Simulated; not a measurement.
A run of the program is set up as follows.

File input.yaml:

```yaml
crystal:
  lattice:
    - [2.0395459722, 1.1775324161, 7.73832203]
    - [-2.0395459722, 1.1775324161, 7.73832203]
    - [0.0, -2.3550648321, 7.73832203]
  atoms:
    - { symbol: Tl, position: [0.5, 0.5, 0.5] }
    - { symbol: Lu, position: [0.0, 0.0, 0.0] }
    - { symbol: Se, position: [0.26686816, 0.26686816, 0.26686816] }
    - { symbol: Se, position: [0.73313184, 0.73313184, 0.73313184] }
hamiltonian:
  xc: pbesol
  pseudopotentials: { kind: paw }
kpoints:
  mp_grid: { grid: [8, 8, 8] }
scf:
  occupations: { method: fermi_dirac, width: 0.05 }
output:
  forces: true
  stress: true
  eigenvalues: true
  write_density: true
  write_potential: true
  elf: true
  volumetric_format: npy
relax:
  f_tol: 0.01
  max_steps: 40
  cell: { stress_tol: 0.05, p_target: 2.0 }
```

Potentials or basis: built-in PAW.

The run is started by

```sh
$ dft run input.yaml --threads 2 --pin off --max-ram 5632MiB --backend cpu --events-out ev --progress --plain --runs-dir out
```

**Question.** What does it give for the relaxed volume?

**Answer.** 25.74 Å³/atom.

**Question.** What does it give for the space group after relaxing (to 0.05 Å)?

**Answer.** R-3m (No. 166).

Final structure:
```yaml
crystal:
  lattice:
    - [1.98360, 1.14523, 7.55386]
    - [-1.98360, 1.14523, 7.55386]
    - [0.00000, -2.29046, 7.55386]
  atoms:
    - { symbol: Tl, position: [0.50000, 0.50000, 0.50000] }
    - { symbol: Lu, position: [0.00000, 0.00000, 0.00000] }
    - { symbol: Se, position: [0.26432, 0.26432, 0.26432] }
    - { symbol: Se, position: [0.73568, 0.73568, 0.73568] }
```

Caveat: spin-orbit coupling is left out, which as a rule narrows the gap of such compounds by several tenths of an eV; the PAW data sets come from PBE, with cores solved anew for the run's functional, which leaves a small shift of forces and pressure.

The PBEsol cell relaxation behind this (4 atoms in its input) took 90 s (wall time) on 2 threads of Arm Neoverse V1, with a peak memory of 0.59 GiB. The host was shared, so the time is rough. The program was a development build.
